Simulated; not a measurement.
# Mg2C3: a strain scan

This session takes Mg2C3 and sets out to strain the cell along the Voigt pattern (0, 0, 0, 1, 0, 0).

Method: DFT r2SCAN, scalar-relativistic, plane waves, PAW.

1 further run of the same task is left out (it didn't finish).

**1. The system as given**

It takes space group C2/m (No. 12, monoclinic). The conventional cell has a = 4.774 Å, b = 4.679 Å, c = 5.011 Å, α = 90.00°, β = 104.31°, γ = 90.00°. Mg (site symmetry m) is surrounded by 6 C at 2.23 to 2.50 Å. C (site symmetry m) has 1 C at 1.32 Å as nearest neighbours. C (site symmetry 2/m) has 2 C at 1.32 Å as nearest neighbours.

Coordinates:

```cif
data_structure
_symmetry_space_group_name_H-M 'C2/m'
_symmetry_Int_Tables_number 12
_cell_length_a 4.7741
_cell_length_b 4.6788
_cell_length_c 5.0106
_cell_angle_alpha 90.000
_cell_angle_beta 104.308
_cell_angle_gamma 90.000
_cell_volume 108.45
loop_
_atom_site_label
_atom_site_type_symbol
_atom_site_symmetry_multiplicity
_atom_site_Wyckoff_symbol
_atom_site_fract_x
_atom_site_fract_y
_atom_site_fract_z
_atom_site_occupancy
Mg1 Mg 4 i 0.30824 0.50000 0.19843 1
C1 C 4 i 0.80417 0.50000 0.26146 1
C2 C 2 d 0.00000 0.50000 0.50000 1
```

It is the result of an earlier relaxation at this level (volume 10.84 Å³/atom; gap on the mesh: 1.87 eV).

**2. Zero of energy**

Reference values: F = -4607.2573 eV; pressure -0.02 GPa; largest force 0.003 eV/Å; gap on the mesh 1.87 eV. It was computed beforehand with the settings of the runs below.

**3. Setting up a strain scan**

The cell is strained by ε times the Voigt pattern (0, 0, 0, 1, 0, 0) (xx, yy, zz, yz, xz, xy; engineering shear), with fractional coordinates fixed (clamped ions). The stress on the pattern is the sum of the stress components weighted by it, tension positive.

**4. ε = -0.1500**

The input, input.yaml:

```yaml
crystal:
  lattice:
    - [2.387022379, -2.3389360598, 0.1691117164]
    - [2.387022379, 2.339887686, -0.1818000646]
    - [-1.2253611782, -0.3643811917, 4.8584158892]
  atoms:
    - { symbol: Mg, position: [0.8082382625, 0.8082382625, 0.1984312469] }
    - { symbol: Mg, position: [0.1917617375, 0.1917617375, 0.8015687531] }
    - { symbol: C, position: [0.3041690745, 0.3041690745, 0.2614645499] }
    - { symbol: C, position: [0.6958309255, 0.6958309255, 0.7385354501] }
    - { symbol: C, position: [0.5, 0.5, 0.5] }
basis:
  ecutwfc: 500
kpoints:
  mp_grid: { grid: [8, 8, 6] }
hamiltonian:
  xc: r2scan
scf:
  occupations: { method: gaussian, width: 0.05 }
output:
  forces: true
  stress: true
  eigenvalues: true
```

Command:

```bash
$ dft run input.yaml --threads 1 --pin off --max-ram 2560MiB --backend cpu --events-out ev --progress --plain --runs-dir out
```

Log (excerpt; [...] marks lines left out):

```text
Warning: RAYON_NUM_THREADS=1 ignored (pool sized by the plan → 1); use --threads N
[...]
Pseudopotentials: kind: paw
Pseudopotential: Mg, paw, valence charge 10, recommended cutoff 500 eV (meta_gga), Mg.paw
Pseudopotential: C, paw, valence charge 4, recommended cutoff 500 eV (meta_gga), C.paw
Functional definition: r2SCAN
[...]
Crystal: 5 atoms, lattice volume = 53.920 Å³
Basis set: ecut = 500 eV, 1365 PW (Γ), exchange–correlation on 100×100×160 points (64 copies of the dense FFT grid, shifted against one another)
Bands: 21, of which v1, the nominal top of the filled ones, is band 16 counted from 1 (15 counted from 0)
Symmetry: 2 space group operations
Space group: P-1 (ITA 2), of the structure as read, at distance tolerance 3.8e-5 Å
k-points: 196 of 384
[...]
SCF iter   1: F=—  HF=-4606.845376 eV  |F-HF|=—  |Δ(HF+E_count)|=         —  Δρ=9.70e-3  dr2=2.94e-2  dr2_τ=4.99e-1  ethr=1.77e-3  ⟨swp⟩=6.0  Hψ=20496  notcnv=0
[...]
SCF iter   7: F=-4606.950226 eV  HF=-4606.950226 eV  |F-HF|=7.04e-9  |Δ(HF+E_count)|=   6.03e-7  Δρ=6.92e-6  dr2=1.49e-8  dr2_τ=7.11e-10  ethr=3.13e-10  ⟨swp⟩=6.6  Hψ=18804  notcnv=0
[...]
SCF converged after 7 iterations
Free energy (F): -4606.950226 eV
[...]
E sigma→0 (E₀):  -4606.950226 eV
Fermi energy:    9.190905 eV
[...]
--- Forces (eV/Å), atoms counted from 1 ---
  atom   1  Mg     0.01758104     0.39934985     0.09052824
  atom   2  Mg    -0.01758104    -0.39934985    -0.09052824
  atom   3  C      0.17585134     0.18027452     0.07519349
  atom   4  C     -0.17585134    -0.18027452    -0.07519349
  atom   5  C      0.00000000     0.00000000     0.00000000
[...]
--- Stress (GPa, compression-positive) ---
       -0.878244      -1.042055      -0.984428
       -1.042056       2.102562      12.075816
       -0.984426      12.075818       0.090489
  P = ⅓ Tr σ = 0.4383 GPa (4.383 kbar)
--- Band table (eV; the first three rows and the last of 196) ---
  k-point 0: bands = ["-69.8696", "-69.8642", "-35.0308", "-34.9928", "-34.9666", "-34.9544", "-34.9450", "-34.9325", "-8.7004", "-4.4817", "0.5125", "4.0303", "4.8013", "5.1804", "6.8378", "7.8171", "12.0529", "12.4287", "13.0812", "15.9099"]
[...]
```

Wall time 21 s (1 thread of Arm Neoverse V2, shared host); peak memory 0.56 GiB.

**5. Variant: mp_grid.grid [6, 6, 5], xc pbesol, occupations.method tetrahedron_uncorrected, ecutwfc left out, width left out**

Edit input.yaml of step 4 so:

```diff
@@ -11,13 +11,11 @@
     - { symbol: C, position: [0.5, 0.5, 0.5] }
-basis:
-  ecutwfc: 500
 kpoints:
-  mp_grid: { grid: [8, 8, 6] }
+  mp_grid: { grid: [6, 6, 5] }
 hamiltonian:
-  xc: r2scan
+  xc: pbesol
 scf:
-  occupations: { method: gaussian, width: 0.05 }
+  occupations: { method: tetrahedron_uncorrected }
 output:
   forces: true
+  eigenvalues: true
   stress: true
-  eigenvalues: true
```

Command:

```bash
$ dft run input.yaml --threads 1 --pin off --max-ram 2560MiB --backend cpu --events-out ev --progress --plain --runs-dir out
```

Log:

```text
Warning: RAYON_NUM_THREADS=1 ignored (pool sized by the plan → 1); use --threads N
Engine: dft, aarch64-unknown-linux-gnu
[... 1 set-up line as earlier in the session ...]
Pseudopotential: Mg, paw, valence charge 10, recommended cutoff 420 eV (normal), Mg.paw
Pseudopotential: C, paw, valence charge 4, recommended cutoff 420 eV (normal), C.paw
Functional definition: PBEsol
  exchange = pbesol_x
  correlation = pbesol_c
Crystal: 5 atoms, lattice volume = 53.920 Å³
Basis set: ecut = 420 eV, 1071 PW (Γ), exchange–correlation on 48×48×72 points (8 copies of the dense FFT grid, shifted against one another)
Bands: 21, of which v1, the nominal top of the filled ones, is band 16 counted from 1 (15 counted from 0)
[... 2 set-up lines as earlier in the session ...]
k-points: 92 of 180
Non-local potential: Mg, projectors of the file, l = 0: 3, l = 1: 2, l = 2: 1
Non-local potential: C, projectors of the file, l = 0: 2, l = 1: 2, l = 2: 1
PAW form: soft (Blöchl's): semilocal exchange-correlation on the pseudo side does not see the compensation charge
PAW frozen core: Mg, regenerated for the run's functional, and the local potential with it (the file was generated under x = pbe(κ = 0.804, μ = 0.2195149727645171), c = pbe(β = 0.06672455060314922))
PAW frozen core: C, regenerated for the run's functional, and the local potential with it (the file was generated under x = pbe(κ = 0.804, μ = 0.2195149727645171), c = pbe(β = 0.06672455060314922))
PAW one-centre angular grid: Mg, 110 points (default); XC on 64 Gauss nodes
PAW one-centre angular grid: C, 110 points (default); XC on 64 Gauss nodes
Initial density: superposition of atomic densities (neutral atoms: chi_scale 0, normalization atom), corrected by the library's trained network
Initial wavefunctions: pseudopotential atomic-orbital guess
Functional: x = pbesol(κ = 0.804, μ = 0.12345679012345678), c = pbesol(β = 0.046)
SCF iter   1: F=—  HF=-4562.825079 eV  |F-HF|=—  |Δ(HF+E_count)|=         —  Δρ=5.65e-3  dr2=1.74e-2  ethr=1.77e-3  ⟨swp⟩=6.2  Hψ=9023  notcnv=0
preconditioner: auto → none  [insulator: Δε(μ)=1.005 eV  Ē_g=11.407 eV  n_scr=12 (ndim 8)  ℏωp=20.2 eV  f_vac=0.000  ε∞_Penn≈4.1]
SCF iter   2: F=—  HF=-4562.820408 eV  |F-HF|=—  |Δ(HF+E_count)|=   4.67e-3  Δρ=1.84e-3  dr2=1.36e-3  ethr=5.44e-5  ⟨swp⟩=2.0  Hψ=3520  notcnv=0  defer=92
SCF iter   3: F=—  HF=-4562.820231 eV  |F-HF|=—  |Δ(HF+E_count)|=   1.77e-4  Δρ=8.09e-4  dr2=2.95e-4  ethr=4.26e-6  ⟨swp⟩=3.0  Hψ=3846  notcnv=0  defer=92
SCF iter   4: F=—  HF=-4562.820257 eV  |F-HF|=—  |Δ(HF+E_count)|=   2.62e-5  Δρ=3.54e-4  dr2=8.93e-5  ethr=9.23e-7  ⟨swp⟩=2.0  Hψ=2947  notcnv=0  defer=92
SCF iter   5: F=—  HF=-4562.820287 eV  |F-HF|=—  |Δ(HF+E_count)|=   2.95e-5  Δρ=1.16e-4  dr2=3.63e-6  ethr=2.79e-7  ⟨swp⟩=2.0  Hψ=2945  notcnv=0  defer=92
SCF iter   6: F=—  HF=-4562.820289 eV  |F-HF|=—  |Δ(HF+E_count)|=   1.67e-6  Δρ=1.88e-5  dr2=1.06e-7  ethr=1.13e-8  ⟨swp⟩=3.0  Hψ=3525  notcnv=0  defer=92
SCF iter   7: F=-4562.820289 eV  HF=-4562.820289 eV  |F-HF|=2.15e-9  |Δ(HF+E_count)|=   5.82e-8  Δρ=4.52e-6  dr2=4.84e-9  ethr=3.13e-10  ⟨swp⟩=6.1  Hψ=7064  notcnv=0
SCF 1 converged in 7 iterations: F = -4562.820289 eV  dr2 = 4.84e-9
SCF converged after 7 iterations
Free energy (F): -4562.820289 eV
Harris-Foulkes:  -4562.820289 eV  (|F-HF|=2.15e-9)
Internal energy: -4562.820289 eV  (E = F + TS)
E sigma→0 (E₀):  -4562.820289 eV
Fermi energy:    8.496755 eV
--- Per-component energies (eV) ---
  E_band       = -634.354385
  E_kinetic    = 421.463961
  E_local      = -3228.709896  (includes V_loc(G=0)·N_el)
  E_nonlocal   = 273.724386
  E_hartree    = 1112.622537
  E_xc         = -201.642198
  E_vxc        = -253.924965  (∫ρ·V_xc dr)
  E_paw        = -847.416628  (= ΣΔE_a)
  E_vpaw       = -72.153997  (= ΣTr[D̂ρ^β])
  E_aug_tail   = 0.000026  (compensation charges beyond the density's cutoff)
  E_ewald      = -2093.043502
  E_core_change = 0.181026  (= ΣΔE_core)
  E_smearing   = -0.000000  (= −TS)
  E_closure    = -0.000000  (closes the sum)
  Σ components = -4562.820289   (vs F -4562.820289, Δ=0.00e0)
--- Forces (eV/Å), atoms counted from 1 ---
  atom   1  Mg     0.04328996     0.35734443     0.05810102
  atom   2  Mg    -0.04328996    -0.35734443    -0.05810102
  atom   3  C     -0.05870082     0.20394656    -0.20795135
  atom   4  C      0.05870082    -0.20394656     0.20795135
  atom   5  C      0.00000000     0.00000000     0.00000000
  max |Σ_I F_I| component: 0.00e0 eV/Å
--- Stress (GPa, compression-positive) ---
       -0.728661      -0.906179       0.522830
       -0.906178       0.839037      10.948965
        0.522834      10.948964       1.743459
  P = ⅓ Tr σ = 0.6179 GPa (6.179 kbar)
--- Band table (eV; the first three rows and the last of 92) ---
  k-point 0: bands = ["-66.4904", "-66.4845", "-33.4894", "-33.4496", "-33.4282", "-33.4149", "-33.4082", "-33.3951", "-7.7039", "-3.7149", "0.8717", "4.1920", "4.9323", "5.4132", "6.8200", "7.8250", "11.4609", "11.9979", "12.6592", "15.2717", "16.2596"]
  k-point 1: bands = ["-66.4902", "-66.4848", "-33.4872", "-33.4521", "-33.4280", "-33.4157", "-33.4073", "-33.3954", "-7.6477", "-3.9175", "1.1954", "4.1431", "4.8261", "5.1917", "7.0480", "8.0218", "11.1712", "12.1972", "12.7070", "15.0044", "15.5583"]
  k-point 2: bands = ["-66.4897", "-66.4852", "-33.4827", "-33.4570", "-33.4277", "-33.4164", "-33.4061", "-33.3957", "-7.5490", "-4.2251", "1.7657", "4.0915", "4.4696", "4.9574", "7.3849", "8.3998", "11.1758", "11.9526", "12.5605", "14.2439", "15.2572"]
  k-point 91: bands = ["-66.4875", "-66.4854", "-33.4804", "-33.4622", "-33.4367", "-33.4233", "-33.4152", "-33.4035", "-6.4966", "-3.4980", "2.0567", "2.2747", "3.2555", "4.5169", "5.3650", "6.5110", "10.0078", "11.7786", "13.2307", "15.0666", "15.7175"]
```

It took 4 s on 1 thread of Arm Neoverse V2, shared host; peak memory 0.33 GiB.

```tsv
run	ending	energy change	pressure (GPa)	gap (eV)	force (eV/Å)	cycles	time
step 4	converged	-	0.4	1.36	0.41	7	21 s
variant	converged	not comparable	0.6	1.03	0.36	7	4 s
```

Total energies don't compare across a change of functional; the gap on the mesh goes from 1.36 to 1.03 eV and the largest force goes from 0.41 to 0.36 eV/Å. The k-point mesh, smearing and cutoff changed too. Cost: 4 s against 21 s.

**6. Point ε = 0.1125**

Edit input.yaml of step 4 so:

```diff
@@ -2,5 +2,5 @@
   lattice:
-    - [2.387022379, -2.3389360598, 0.1691117164]
-    - [2.387022379, 2.339887686, -0.1818000646]
-    - [-1.2253611782, -0.3643811917, 4.8584158892]
+    - [2.387022379, -2.3397687327, -0.137936092]
+    - [2.387022379, 2.3390550131, 0.1252477438]
+    - [-1.2253611782, 0.2732858938, 4.8584158892]
   atoms:
```

Command:

```bash
$ dft run input.yaml --threads 1 --pin off --max-ram 2560MiB --backend cpu --events-out ev --progress --plain --runs-dir out
```

Log (excerpt; [...] marks lines left out):

```text
[...]
SCF converged after 7 iterations
Free energy (F): -4607.084957 eV
[...]
E sigma→0 (E₀):  -4607.084957 eV
Fermi energy:    9.226756 eV
[...]
--- Forces (eV/Å), atoms counted from 1 ---
  atom   1  Mg     0.01007636    -0.29321246     0.05091493
  atom   2  Mg    -0.01007636     0.29321246    -0.05091493
  atom   3  C      0.09933735    -0.13552403     0.04397052
  atom   4  C     -0.09933735     0.13552403    -0.04397052
  atom   5  C      0.00000000     0.00000000     0.00000000
[...]
--- Stress (GPa, compression-positive) ---
       -0.510735       0.746249      -0.556268
        0.746249       1.167961      -9.045498
       -0.556266      -9.045499       0.042036
  P = ⅓ Tr σ = 0.2331 GPa (2.331 kbar)
--- Band table (eV; the first three rows and the last of 196) ---
  k-point 0: bands = ["-69.8790", "-69.8741", "-35.0343", "-35.0007", "-34.9782", "-34.9653", "-34.9570", "-34.9439", "-8.7337", "-4.5404", "0.4695", "4.0116", "4.7693", "5.1226", "6.8406", "7.7296", "12.1054", "12.3721", "13.0110", "16.0994"]
[...]
```

Run time: 21 s. Hardware: 1 thread of Arm Neoverse V2, shared host; peak memory 0.56 GiB.

**7. At ε = -0.0750**

Edit input.yaml of step 6 so:

```diff
@@ -2,5 +2,5 @@
   lattice:
-    - [2.387022379, -2.3397687327, -0.137936092]
-    - [2.387022379, 2.3390550131, 0.1252477438]
-    - [-1.2253611782, 0.2732858938, 4.8584158892]
+    - [2.387022379, -2.3391739664, 0.0813837711]
+    - [2.387022379, 2.3396497794, -0.0940721193]
+    - [-1.2253611782, -0.1821905958, 4.8584158892]
   atoms:
```

Command:

```bash
$ dft run input.yaml --threads 1 --pin off --max-ram 2560MiB --backend cpu --events-out ev --progress --plain --runs-dir out
```

Log (excerpt; [...] marks lines left out):

```text
Warning: RAYON_NUM_THREADS=1 ignored (pool sized by the plan → 1); use --threads N
[...]
[... 4 set-up lines as earlier in the session ...]
[...]
Crystal: 5 atoms, lattice volume = 54.148 Å³
Basis set: ecut = 500 eV, 1367 PW (Γ), exchange–correlation on 100×100×160 points (64 copies of the dense FFT grid, shifted against one another)
Bands: 21, of which v1, the nominal top of the filled ones, is band 16 counted from 1 (15 counted from 0)
[... 2 set-up lines as earlier in the session ...]
k-points: 196 of 384
[...]
SCF converged after 7 iterations
Free energy (F): -4607.180833 eV
[...]
E sigma→0 (E₀):  -4607.180833 eV
Fermi energy:    9.264142 eV
[...]
--- Forces (eV/Å), atoms counted from 1 ---
  atom   1  Mg     0.00484114     0.19248114     0.02282007
  atom   2  Mg    -0.00484114    -0.19248114    -0.02282007
  atom   3  C      0.04518980     0.09060222     0.02102815
  atom   4  C     -0.04518980    -0.09060222    -0.02102815
  atom   5  C      0.00000000     0.00000000     0.00000000
[...]
--- Stress (GPa, compression-positive) ---
       -0.243536      -0.480749      -0.247574
       -0.480749       0.504103       6.023684
       -0.247572       6.023685       0.011469
  P = ⅓ Tr σ = 0.0907 GPa (0.907 kbar)
--- Band table (eV; the first three rows and the last of 196) ---
  k-point 0: bands = ["-69.8856", "-69.8811", "-35.0366", "-35.0061", "-34.9863", "-34.9730", "-34.9655", "-34.9520", "-8.7578", "-4.5824", "0.4387", "3.9983", "4.7464", "5.0807", "6.8445", "7.6647", "12.1462", "12.3335", "12.9597", "16.2605"]
[...]
```

It took 21 s on 1 thread of Arm Neoverse V2, shared host; peak memory 0.57 GiB.

**8. At ε = 0.0375**

Edit input.yaml of step 7 so:

```diff
@@ -2,5 +2,5 @@
   lattice:
-    - [2.387022379, -2.3391739664, 0.0813837711]
-    - [2.387022379, 2.3396497794, -0.0940721193]
-    - [-1.2253611782, -0.1821905958, 4.8584158892]
+    - [2.387022379, -2.3395308262, -0.0502081467]
+    - [2.387022379, 2.3392929196, 0.0375197985]
+    - [-1.2253611782, 0.0910952979, 4.8584158892]
   atoms:
```

Command:

```bash
$ dft run input.yaml --threads 1 --pin off --max-ram 2560MiB --backend cpu --events-out ev --progress --plain --runs-dir out
```

Log (excerpt; [...] marks lines left out):

```text
Warning: RAYON_NUM_THREADS=1 ignored (pool sized by the plan → 1); use --threads N
[...]
[... 4 set-up lines as earlier in the session ...]
[...]
Crystal: 5 atoms, lattice volume = 54.206 Å³
Basis set: ecut = 500 eV, 1359 PW (Γ), exchange–correlation on 100×100×160 points (64 copies of the dense FFT grid, shifted against one another)
Bands: 21, of which v1, the nominal top of the filled ones, is band 16 counted from 1 (15 counted from 0)
[... 2 set-up lines as earlier in the session ...]
k-points: 196 of 384
[...]
SCF converged after 7 iterations
Free energy (F): -4607.238204 eV
[...]
E sigma→0 (E₀):  -4607.238204 eV
Fermi energy:    9.293897 eV
[...]
--- Forces (eV/Å), atoms counted from 1 ---
  atom   1  Mg     0.00175324    -0.09534723     0.00602809
  atom   2  Mg    -0.00175324     0.09534723    -0.00602809
  atom   3  C      0.01290617    -0.04539899     0.00701325
  atom   4  C     -0.01290617     0.04539899    -0.00701325
  atom   5  C      0.00000000     0.00000000     0.00000000
[...]
--- Stress (GPa, compression-positive) ---
       -0.081560       0.235355      -0.061233
        0.235355       0.107426      -3.009606
       -0.061231      -3.009606      -0.005089
  P = ⅓ Tr σ = 0.0069 GPa (0.069 kbar)
--- Band table (eV; the first three rows and the last of 196) ---
  k-point 0: bands = ["-69.8895", "-69.8852", "-35.0379", "-35.0092", "-34.9911", "-34.9776", "-34.9707", "-34.9569", "-8.7722", "-4.6076", "0.4203", "3.9903", "4.7325", "5.0553", "6.8479", "7.6246", "12.1722", "12.3111", "12.9283", "16.3829"]
[...]
```

Run time: 20 s. Hardware: 1 thread of Arm Neoverse V2, shared host; peak memory 0.57 GiB.

**9. ε = 0.1312**

Edit input.yaml of step 8 so:

```diff
@@ -2,5 +2,5 @@
   lattice:
-    - [2.387022379, -2.3395308262, -0.0502081467]
-    - [2.387022379, 2.3392929196, 0.0375197985]
-    - [-1.2253611782, 0.0910952979, 4.8584158892]
+    - [2.387022379, -2.3398280507, -0.159809593]
+    - [2.387022379, 2.3389956951, 0.1471212448]
+    - [-1.2253611782, 0.3187120823, 4.8584158892]
   atoms:
@@ -23 +23,5 @@
   eigenvalues: true
+  write_density: true
+  write_potential: true
+  elf: true
+  volumetric_format: npy
```

Command:

```bash
$ dft run input.yaml --threads 1 --pin off --max-ram 2560MiB --backend cpu --events-out ev --progress --plain --runs-dir out
```

Log (excerpt; [...] marks lines left out):

```text
[...]
SCF converged after 7 iterations
Free energy (F): -4607.022655 eV
[...]
E sigma→0 (E₀):  -4607.022655 eV
Fermi energy:    9.208239 eV
[...]
--- Forces (eV/Å), atoms counted from 1 ---
  atom   1  Mg     0.01352396    -0.34535043     0.06921301
  atom   2  Mg    -0.01352396     0.34535043    -0.06921301
  atom   3  C      0.13467094    -0.15784262     0.05857456
  atom   4  C     -0.13467094     0.15784262    -0.05857456
  atom   5  C      0.00000000     0.00000000     0.00000000
[...]
--- Stress (GPa, compression-positive) ---
       -0.681916       0.889352      -0.755135
        0.889353       1.599822     -10.555694
       -0.755132     -10.555695       0.063561
  P = ⅓ Tr σ = 0.3272 GPa (3.272 kbar)
--- Band table (eV; the first three rows and the last of 196) ---
  k-point 0: bands = ["-69.8747", "-69.8696", "-35.0327", "-34.9971", "-34.9729", "-34.9603", "-34.9515", "-34.9386", "-8.7183", "-4.5132", "0.4894", "4.0202", "4.7842", "5.1495", "6.8389", "7.7705", "12.0805", "12.3980", "13.0438", "16.0077", "16.9242"]
[...]
```

Run time: 28 s. Hardware: 1 thread of Arm Neoverse V2, shared host; peak memory 0.56 GiB.

Density in a lattice plane of the grid's cell (edges 3.35 and 5.02 Å, at 0.192 of the third edge), which holds Mg.

Ten even steps from '0' (0.06 e/Å³) to '9' (27.51 e/Å³):
```
0000000000000000
0001110000000000
0136630000000000
0279730000000000
0256410000000000
0011000000000000
0000000000000000
0000000000000000
0000000000000000
0000000000000000
0000000000000000
0000000000000000
0000000000000000
0000000000000000
0000000000000000
0000000000000000
0000000000000000
0000000000000000
0000000000000000
0000000000000000
```
Columns run along the first of these edges and rows up along the second, over one cell in 16 and 20 even steps from the bottom left corner. Atoms in the plane (fractional): Mg at (0.19, 0.80).

ELF in the same plane.

Ten even steps from ' ' (0.02) to '@' (0.87):
```
      ......                    
  ..--====--::                  
..====----==--..    ......      
--==--::--==--      ......      
--==----==--..      ......      
..======--..      ........      
  ......      ............      
          ....::::::......      
      ..::--======----::..      
  ..--==++++****++++==--..      
::==++****########**++--::..    
==**########%%%%####**==::..  ..
**%%%%%%%%####%%%%##**==::....--
%%@@@@%%##****##%%%%**==::....++
@@@@@@%%##**##%%@@%%##==....::**
@@@@@@@@%%%%%%@@@@%%**--....--##
@@@@@@@@@@@@@@@@@@%%++::  ..--##
%%@@@@@@@@@@@@@@%%**--..  ..::++
++##%%%%########++--..      ..--
::::::..............          ..
```
Columns run along the first of these edges and rows up along the second, over one cell in 16 and 20 even steps from the bottom left corner. Atoms in the plane (fractional): Mg at (0.19, 0.80).

Both are smooth fields of the valence electrons: close to the nuclei they are not physical.

The highest ELF values outside the cores: 0.89 beside C, off the lines to its neighbours, 0.8 Å from C; 0.88 on the C–Mg line, 0.9 Å from C.

[end of part 1 of 2]
